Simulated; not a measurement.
# C₂H₄FNOSi: one molecule under many settings

How do the results and run time of C₂H₄FNOSi respond when the settings are drawn wide?

The runs use an electronic-structure code, Gaussian basis; the settings change from run to run.

## Step 1: The relaxed structure

An earlier PBE0-D4 in a triple-zeta def2 set relaxation fixed the geometry.

SMILES `OC1([SiH3])N=C1F`, 10 atoms, charge 0, spin multiplicity 1.

Atoms are counted from 1 here; the program's logs count them from 0.

Bond lengths: O1–C2 1.373 Å, O1–H7 0.964 Å, C2–Si3 1.889 Å, C2–N4 1.609 Å, C2–C5 1.420 Å, Si3–H8 1.484 Å, Si3–H9 1.482 Å, Si3–H10 1.482 Å, N4–C5 1.238 Å, C5–F6 1.307 Å. Angles: C2–O1–H7 110.5°, O1–C2–Si3 111.9°, O1–C2–N4 117.1°, O1–C2–C5 121.7°, Si3–C2–N4 116.2°, Si3–C2–C5 125.1°, N4–C2–C5 47.7°, C2–Si3–H8 109.6°, C2–Si3–H9 107.2°, C2–Si3–H10 108.7°, H8–Si3–H9 110.3°, H8–Si3–H10 110.0°, H9–Si3–H10 111.0°, C2–N4–C5 58.1°, C2–C5–N4 74.2°, C2–C5–F6 147.9°, N4–C5–F6 137.7°.

## Step 2: PBE/6-31++G**

This run has charge +1, multiplicity 2.

in.yaml

```yaml
crystal:
  periodic: [false, false, false]
  atoms:
    - {symbol: O, position_ang: [1.348615, 0.127029, 1.029271]}
    - {symbol: C, position_ang: [0.341689, 0.247125, 0.103359]}
    - {symbol: Si, position_ang: [-0.674383, -1.338247, -0.040535]}
    - {symbol: N, position_ang: [0.701137, 0.989450, -1.278450]}
    - {symbol: C, position_ang: [-0.035021, 1.508053, -0.428873]}
    - {symbol: F, position_ang: [-0.643248, 2.650338, -0.244162]}
    - {symbol: H, position_ang: [1.835930, 0.955387, 1.107433]}
    - {symbol: H, position_ang: [-1.305406, -1.645365, 1.266975]}
    - {symbol: H, position_ang: [-1.713403, -1.100655, -1.070435]}
    - {symbol: H, position_ang: [0.227087, -2.444416, -0.441581]}
basis:
  gaussian: {orbitals: "6-31++G**"}
total_charge: 1
magnetization: {spin_polarized: true, initial_magnetization: 1}
hamiltonian: {xc: {name: PBE}}
output: {forces: true}
```

Run with:

```bash
$ dft run in.yaml --threads 4 --pin off --events-out ev --progress --plain --max-ram 10444MiB
```

The program printed (excerpt; [...] marks lines left out):

```text
Functional definition: PBE
  name "PBE"
  cite "Perdew, Burke & Ernzerhof, Phys. Rev. Lett. 77, 3865 (1996) doi:10.1103/PhysRevLett.77.3865"
  parent pbe
[...]
1365 factors; their error is unknown
[...]
mean field -16245.10903137 eV, -596.9967455725 hartree, gradient 2.8e-5 eV, S^2 0.752685; 5 other end points of the search recorded, 0 dependent functions left out
[...]
reference -16245.10911121 eV, -596.9967485066 hartree; 27, 26 occupied and 115, 116 virtual orbitals, 1365 factors
Total energy: -16245.10911121 eV, -596.9967485066 hartree
Atom 0 at     1.348615     0.127029     1.029271 Å, force    -1.461521    -0.167661    -0.641808 eV/Å
Atom 1 at     0.341689     0.247125     0.103359 Å, force     1.676461    -3.607529     2.111804 eV/Å
Atom 2 at    -0.674383    -1.338247    -0.040535 Å, force    -1.327855    -0.720640     0.005323 eV/Å
Atom 3 at     0.701137     0.989450    -1.278450 Å, force     0.702637    -0.294500    -0.605963 eV/Å
Atom 4 at    -0.035021     1.508053    -0.428873 Å, force    -1.053580     4.660960    -1.597851 eV/Å
Atom 5 at    -0.643248     2.650338    -0.244162 Å, force    -0.129877    -0.849301     0.549554 eV/Å
Atom 6 at     1.835930     0.955387     1.107433 Å, force     1.033462     0.900476     0.160728 eV/Å
Atom 7 at    -1.305406    -1.645365     1.266975 Å, force     0.083380     0.038009     0.258728 eV/Å
Atom 8 at    -1.713403    -1.100655    -1.070435 Å, force     0.024832     0.170545    -0.154213 eV/Å
Atom 9 at     0.227087    -2.444416    -0.441581 Å, force     0.452061    -0.130360    -0.086301 eV/Å
Dipole moment:     0.160088     0.033586     0.207962 e Å
```

Wall time 3.9 s (4 threads of Arm Neoverse V2, shared host); peak memory 0.27 GiB.

Largest force 5.039 eV/Å, ⟨S²⟩ 0.753.

## Step 3: LC-wPBE/def2-mTZVPP

This run has multiplicity 3.

in.yaml: that of step 2 with these lines changed.

```diff
@@ -14,6 +14,4 @@
 basis:
-  gaussian: {orbitals: "6-31++G**"}
-total_charge: 1
-magnetization: {spin_polarized: true, initial_magnetization: 1}
-hamiltonian: {xc: {name: PBE}}
-output: {forces: true}
+  gaussian: {orbitals: def2-mTZVPP}
+magnetization: {spin_polarized: true, initial_magnetization: 2}
+hamiltonian: {xc: {name: LC-wPBE}}
```

Launched as before.

The program printed (excerpt; [...] marks lines left out):

```text
Functional definition: LC-wPBE
  name "LC-wPBE"
  cite "Vydrov & Scuseria, J. Chem. Phys. 125, 234109 (2006) doi:10.1063/1.2409292"
  cite "Heyd & Scuseria, J. Chem. Phys. 120, 7274 (2004) doi:10.1063/1.1668634"
  cite "Ernzerhof & Perdew, J. Chem. Phys. 109, 3313 (1998) doi:10.1063/1.476928"
  cite "Perdew, Burke & Ernzerhof, Phys. Rev. Lett. 77, 3865 (1996) doi:10.1103/PhysRevLett.77.3865"
  parent pbe
[...]
1301 factors; their error is unknown
507 factors; integrals over basis functions are off by at most 2.1e-5 eV
[...]
mean field -16258.50131666 eV, -597.4889029794 hartree, gradient 1.8e-5 eV, S^2 2.013533; 2 other end points of the search recorded, 0 dependent functions left out
reference -16258.50131667 eV, -597.4889029797 hartree; 28, 26 occupied and 129, 131 virtual orbitals, 1301 factors
Total energy: -16258.50131667 eV, -597.4889029797 hartree
```

Wall time 8 s (4 threads of Arm Neoverse V2, shared host); peak memory 0.59 GiB.

⟨S²⟩ 2.014.

## Step 4: B2PLYP/6-31G

in.yaml: that of step 3 with these lines changed.

```diff
@@ -14,4 +14,3 @@
 basis:
-  gaussian: {orbitals: def2-mTZVPP}
-magnetization: {spin_polarized: true, initial_magnetization: 2}
-hamiltonian: {xc: {name: LC-wPBE}}
+  gaussian: {orbitals: 6-31G}
+hamiltonian: {xc: {name: B2PLYP}}
```

Launched as before.

The program printed (excerpt; [...] marks lines left out):

```text
Functional definition: B2PLYP
  name "B2PLYP"
  cite "Grimme, J. Chem. Phys. 124, 034108 (2006) doi:10.1063/1.2148954"
  cite "Becke, Phys. Rev. A 38, 3098 (1988) doi:10.1103/PhysRevA.38.3098"
  cite "Lee, Yang & Parr, Phys. Rev. B 37, 785 (1988) doi:10.1103/PhysRevB.37.785"
[...]
804 factors; integrals over basis functions are off by at most 2.3e-4 eV
[...]
mean field -16243.58485212 eV, -596.9407330182 hartree, gradient 3.8e-6 eV, S^2 0.000000; 0 other end points of the search recorded, 0 dependent functions left out
10 core orbitals not correlated: weight in the atoms' cores, before any rotation towards them, 1.000 or more for the frozen orbitals, at most 0.000 for the correlated occupied ones
reference -16243.58499544 eV, -596.9407382850 hartree; 17, 17 occupied and 39, 39 virtual orbitals, 804 factors
second order -20.71048689 eV of doubles, -0.00000000 eV of singles
Total energy: -16249.17682690 eV, -597.1462343009 hartree
```

Run time: 0.95 s. Hardware: 4 threads of Arm Neoverse V2, shared host.

## Step 5: revPBE/6-31++G**

Set apart from the defaults: density fitting with cc-pVTZ-jkfit, D3(BJ) with three-body dispersion.

in.yaml: that of step 4 with these lines changed.

```diff
@@ -14,3 +14,4 @@
 basis:
-  gaussian: {orbitals: 6-31G}
-hamiltonian: {xc: {name: B2PLYP}}
+  gaussian: {orbitals: "6-31++G**", fitting: {mean_field: cc-pVTZ-jkfit}}
+hamiltonian: {xc: {name: revPBE}, dispersion: d3bjatm}
+output: {forces: true}
```

The command is unchanged.

The program printed (excerpt; [...] marks lines left out):

```text
Functional definition: revPBE
  name "revPBE"
  cite "Zhang & Yang, Phys. Rev. Lett. 80, 890 (1998) doi:10.1103/PhysRevLett.80.890"
  cite "Perdew, Burke & Ernzerhof, Phys. Rev. Lett. 77, 3865 (1996) doi:10.1103/PhysRevLett.77.3865"
[...]
636 factors; integrals over basis functions are off by at most 1.5e-1 eV
[...]
mean field -16263.88179490 eV, -597.6866319074 hartree, gradient 4.9e-5 eV, S^2 0.000000; 0 other end points of the search recorded, 0 dependent functions left out
[...]
reference -16263.88189891 eV, -597.6866357297 hartree; 27, 27 occupied and 115, 115 virtual orbitals, 636 factors
Total energy: -16264.41634276 eV, -597.7062761792 hartree
Atom 0 at     1.348615     0.127029     1.029271 Å, force     0.373004    -0.700205     0.589746 eV/Å
Atom 1 at     0.341689     0.247125     0.103359 Å, force    -0.407053    -0.421392     0.205268 eV/Å
Atom 2 at    -0.674383    -1.338247    -0.040535 Å, force    -0.109876    -0.215215     0.013421 eV/Å
Atom 3 at     0.701137     0.989450    -1.278450 Å, force     1.337424    -0.523766    -1.925446 eV/Å
Atom 4 at    -0.035021     1.508053    -0.428873 Å, force    -0.636715     0.028260     0.825654 eV/Å
Atom 5 at    -0.643248     2.650338    -0.244162 Å, force    -0.769992     1.459587     0.237730 eV/Å
Atom 6 at     1.835930     0.955387     1.107433 Å, force     0.342437     0.571514     0.073819 eV/Å
Atom 7 at    -1.305406    -1.645365     1.266975 Å, force    -0.107994    -0.054329     0.204835 eV/Å
Atom 8 at    -1.713403    -1.100655    -1.070435 Å, force    -0.159147     0.040207    -0.158610 eV/Å
Atom 9 at     0.227087    -2.444416    -0.441581 Å, force     0.137912    -0.184660    -0.066417 eV/Å
Dipole moment:    -0.093371     0.082136     0.274331 e Å
```

Run time: 1.2 s. Hardware: 4 threads of Arm Neoverse V2, shared host.

Largest force 2.402 eV/Å, dipole 1.45 D.

## Step 6: wB97X-V/def2-TZVP

This run has charge -1, multiplicity 2.

in.yaml: that of step 5 with these lines changed.

```diff
@@ -14,4 +14,6 @@
 basis:
-  gaussian: {orbitals: "6-31++G**", fitting: {mean_field: cc-pVTZ-jkfit}}
-hamiltonian: {xc: {name: revPBE}, dispersion: d3bjatm}
+  gaussian: {orbitals: def2-TZVP}
+total_charge: -1
+magnetization: {spin_polarized: true, initial_magnetization: 1}
+hamiltonian: {xc: {name: wB97X-V}}
 output: {forces: true}
```

Launched as before.

The program printed (excerpt; [...] marks lines left out):

```text
Functional definition: wB97X-V
  name "wB97X-V"
  cite "Mardirossian & Head-Gordon, Phys. Chem. Chem. Phys. 16, 9904 (2014) doi:10.1039/C3CP54374A"
  cite "Becke, J. Chem. Phys. 107, 8554 (1997) doi:10.1063/1.475007"
  cite "Vydrov & Van Voorhis, J. Chem. Phys. 133, 244103 (2010) doi:10.1063/1.3521275"
[...]
      + integral(e_c_pw_opposite_spin*poly(b97_u_opposite, cos0, cos1)) + vv10(b, c)
1250 factors; their error is unknown
298 factors; integrals over basis functions are off by at most 1.2e-5 eV
[...]
mean field -16266.10192320 eV, -597.7682201178 hartree, gradient 4.7e-5 eV, S^2 0.754125; 6 other end points of the search recorded, 0 dependent functions left out
[...]
reference -16266.10192230 eV, -597.7682200845 hartree; 28, 27 occupied and 188, 189 virtual orbitals, 1250 factors
Total energy: -16266.10192230 eV, -597.7682200845 hartree
Atom 0 at     1.348615     0.127029     1.029271 Å, force     1.183135    -1.071834     1.205591 eV/Å
Atom 1 at     0.341689     0.247125     0.103359 Å, force    -1.807275     1.115095    -1.187699 eV/Å
Atom 2 at    -0.674383    -1.338247    -0.040535 Å, force     0.874908     1.507501    -0.447270 eV/Å
Atom 3 at     0.701137     0.989450    -1.278450 Å, force     2.503962    -2.823478    -4.222177 eV/Å
Atom 4 at    -0.035021     1.508053    -0.428873 Å, force    -0.000094    -0.269159     4.911155 eV/Å
Atom 5 at    -0.643248     2.650338    -0.244162 Å, force    -2.116356     2.321592    -0.173300 eV/Å
Atom 6 at     1.835930     0.955387     1.107433 Å, force    -0.293978     0.427974    -0.207605 eV/Å
Atom 7 at    -1.305406    -1.645365     1.266975 Å, force    -0.080709    -0.288477     0.202047 eV/Å
Atom 8 at    -1.713403    -1.100655    -1.070435 Å, force    -0.083237    -0.194126    -0.110488 eV/Å
Atom 9 at     0.227087    -2.444416    -0.441581 Å, force    -0.180355    -0.725088     0.029745 eV/Å
Dipole moment:    -0.199725    -0.013090     0.475068 e Å
```

Wall time 26 s (4 threads of Arm Neoverse V2, shared host); peak memory 0.97 GiB.

Largest force 5.663 eV/Å, ⟨S²⟩ 0.754.

## Step 7: SPW92/cc-pVTZ-DK

This run has relativity set to none.

in.yaml: that of step 6 with these lines changed.

```diff
@@ -14,6 +14,4 @@
 basis:
-  gaussian: {orbitals: def2-TZVP}
-total_charge: -1
-magnetization: {spin_polarized: true, initial_magnetization: 1}
-hamiltonian: {xc: {name: wB97X-V}}
+  gaussian: {orbitals: cc-pVTZ-DK}
+hamiltonian: {xc: {name: SPW92}, pseudopotentials: {relativity: none}}
 output: {forces: true}
```

The command is unchanged.

The program printed (excerpt; [...] marks lines left out):

```text
Functional definition: SPW92
  name "SPW92"
  cite "Dirac, Proc. Camb. Phil. Soc. 26, 376 (1930) doi:10.1017/S0305004100016108"
  cite "Slater, Phys. Rev. 81, 385 (1951) doi:10.1103/PhysRev.81.385"
  cite "Perdew & Wang, Phys. Rev. B 45, 13244 (1992) doi:10.1103/PhysRevB.45.13244"
[...]
1330 factors; their error is unknown
[...]
mean field -16172.61482360 eV, -594.3326325753 hartree, gradient 2.2e-5 eV, S^2 0.000000; 0 other end points of the search recorded, 0 dependent functions left out
[...]
reference -16172.61485920 eV, -594.3326338835 hartree; 27, 27 occupied and 213, 213 virtual orbitals, 1330 factors
WARN: the results are in doubt because the basis set is contracted for relativity, which is off
Total energy: -16172.61485920 eV, -594.3326338835 hartree
Atom 0 at     1.348615     0.127029     1.029271 Å, force    -0.504232    -0.592327    -0.267032 eV/Å
Atom 1 at     0.341689     0.247125     0.103359 Å, force     0.058842    -0.122402     0.347402 eV/Å
Atom 2 at    -0.674383    -1.338247    -0.040535 Å, force     0.180122     0.272974     0.038377 eV/Å
Atom 3 at     0.701137     0.989450    -1.278450 Å, force     0.369198    -0.119473    -0.520390 eV/Å
Atom 4 at    -0.035021     1.508053    -0.428873 Å, force    -0.322005     0.122778     0.399538 eV/Å
Atom 5 at    -0.643248     2.650338    -0.244162 Å, force     0.010992     0.034484    -0.025913 eV/Å
Atom 6 at     1.835930     0.955387     1.107433 Å, force     0.296559     0.567598     0.044747 eV/Å
Atom 7 at    -1.305406    -1.645365     1.266975 Å, force    -0.087641    -0.046422     0.185141 eV/Å
Atom 8 at    -1.713403    -1.100655    -1.070435 Å, force    -0.141265     0.041537    -0.146917 eV/Å
Atom 9 at     0.227087    -2.444416    -0.441581 Å, force     0.139429    -0.158746    -0.054952 eV/Å
Dipole moment:    -0.067784     0.091131     0.288089 e Å
In doubt: the basis set is contracted for relativity, which is off
```

Run time: 1.4 s. Hardware: 4 threads of Arm Neoverse V2, shared host; peak memory 0.3 GiB.

Largest force 0.822 eV/Å, dipole 1.49 D. The log holds a warning on this run.

## Step 8: RPBE/def2-SVP

Set apart from the defaults: charge +1, multiplicity 2, D3(BJ) with three-body dispersion, the search for lower states set to off.

in.yaml: that of step 7 with these lines changed.

```diff
@@ -14,4 +14,6 @@
 basis:
-  gaussian: {orbitals: cc-pVTZ-DK}
-hamiltonian: {xc: {name: SPW92}, pseudopotentials: {relativity: none}}
-output: {forces: true}
+  gaussian: {orbitals: def2-SVP}
+total_charge: 1
+magnetization: {spin_polarized: true, initial_magnetization: 1}
+hamiltonian: {xc: {name: RPBE}, dispersion: d3bjatm}
+scf: {lower_state_search: off}
```

Launched as before.

The program printed (excerpt; [...] marks lines left out):

```text
Functional definition: RPBE
  name "RPBE"
  cite "Hammer, Hansen & Nørskov, Phys. Rev. B 59, 7413 (1999) doi:10.1103/PhysRevB.59.7413"
  cite "Perdew, Burke & Ernzerhof, Phys. Rev. Lett. 77, 3865 (1996) doi:10.1103/PhysRevLett.77.3865"
[...]
1207 factors; their error is unknown
[...]
mean field -16248.59413869 eV, -597.1248209043 hartree, gradient 6.2e-6 eV, S^2 0.752976; 0 other end points of the search recorded, 0 dependent functions left out
reference -16248.59416815 eV, -597.1248219867 hartree; 27, 26 occupied and 81, 82 virtual orbitals, 1207 factors
Total energy: -16249.74404740 eV, -597.1670792699 hartree
Checks for a lower state left out: stability, starts, cluster_reference, orbital_swaps, neighbouring_geometries, increment
```

It took 1 s on 4 threads of Arm Neoverse V2, shared host.

⟨S²⟩ 0.753.

## Step 9: MP2/pcseg-2

Set apart from the defaults: a point charge of 1.00 e beside it, the search for lower states set to full.

in.yaml: that of step 8 with these lines changed.

```diff
@@ -14,6 +14,6 @@
 basis:
-  gaussian: {orbitals: def2-SVP}
-total_charge: 1
-magnetization: {spin_polarized: true, initial_magnetization: 1}
-hamiltonian: {xc: {name: RPBE}, dispersion: d3bjatm}
-scf: {lower_state_search: off}
+  gaussian: {orbitals: pcseg-2, point_charges: [{charge: 1.00, position_ang: [6.147, 0.646, 0.208]}]}
+hamiltonian: {xc: {name: HF}}
+correlation: {method: mp2}
+scf: {lower_state_search: full}
+output: {forces: true}
```

Launched as before.

The program printed (excerpt; [...] marks lines left out):

```text
Functional definition: HF
  name "HF"
  cite "Fock, Z. Phys. 61, 126 (1930) doi:10.1007/BF01340294"
  parent pbe
[...]
1449 factors; integrals over basis functions are off by at most 1.0e-3 eV
[...]
mean field -16211.62740065 eV, -595.7663183382 hartree, gradient 2.6e-6 eV, S^2 0.000000; 0 other end points of the search recorded, 0 dependent functions left out
10 core orbitals not correlated: weight in the atoms' cores, before any rotation towards them, 1.000 or more for the frozen orbitals, at most 0.000 for the correlated occupied ones
reference -16211.62740065 eV, -595.7663183382 hartree; 17, 17 occupied and 213, 213 virtual orbitals, 1449 factors
second order -29.97334701 eV of doubles, -0.00000000 eV of singles
[...]
Total energy: -16241.60074766 eV, -596.8678185240 hartree
Atom 0 at     1.348615     0.127029     1.029271 Å, force     0.798208    -0.016601     0.346920 eV/Å
Atom 1 at     0.341689     0.247125     0.103359 Å, force    -0.729927    -0.047566    -0.110955 eV/Å
Atom 2 at    -0.674383    -1.338247    -0.040535 Å, force    -0.411525    -0.409313    -0.035320 eV/Å
Atom 3 at     0.701137     0.989450    -1.278450 Å, force     0.997448    -0.370529    -1.092711 eV/Å
Atom 4 at    -0.035021     1.508053    -0.428873 Å, force    -0.633855     0.385228     0.877969 eV/Å
Atom 5 at    -0.643248     2.650338    -0.244162 Å, force    -0.058793     0.087133     0.020314 eV/Å
Atom 6 at     1.835930     0.955387     1.107433 Å, force    -0.285415     0.076683     0.021407 eV/Å
Atom 7 at    -1.305406    -1.645365     1.266975 Å, force     0.169857     0.100393    -0.213304 eV/Å
Atom 8 at    -1.713403    -1.100655    -1.070435 Å, force     0.232264     0.012369     0.162827 eV/Å
Atom 9 at     0.227087    -2.444416    -0.441581 Å, force    -0.068524     0.222341     0.062584 eV/Å
Dipole moment:    -0.297806     0.027283     0.248053 e Å
```

It took 7.5 s on 4 threads of Arm Neoverse V2, shared host; peak memory 0.68 GiB.

Largest force 1.525 eV/Å, dipole 1.87 D.

## Step 10: The runs in one table

```tsv
level	charge	multiplicity	geometry	functions	energy (eV)	time
PBE/6-31++G**	1	2	relaxed	142	-16245.109	3.9 s
LC-wPBE/def2-mTZVPP	0	3	relaxed	157	-16258.501	8 s
B2PLYP/6-31G	0	1	relaxed	66	-16249.177	0.95 s
revPBE/6-31++G**	0	1	relaxed	142	-16264.416	1.2 s
wB97X-V/def2-TZVP	-1	2	relaxed	216	-16266.102	26 s
SPW92/cc-pVTZ-DK	0	1	relaxed	240	-16172.615	1.4 s
RPBE/def2-SVP	1	2	relaxed	108	-16249.744	1 s
MP2/pcseg-2	0	1	relaxed, point charge	240	-16241.601	7.5 s
```

## Step 11: Outcome

| quantity | value |
| --- | --- |
| runs | 8 |
| quickest | B2PLYP/6-31G, 0.95 s |
| slowest | wB97X-V/def2-TZVP, 26 s |
| spread of total energies, same state and geometry | 91.8 eV |

What this shows: Run time spans a factor of 27, from B2PLYP/6-31G to wB97X-V/def2-TZVP. The jobs differ in tasks and options as well as level. The totals spread over 92 eV; they can't be compared across methods or bases. At the PBE0-D4/def2-TZVP geometry and in the same state, the sound runs without point charges leave forces up to 2.40 eV/Å (revPBE/6-31++G**).
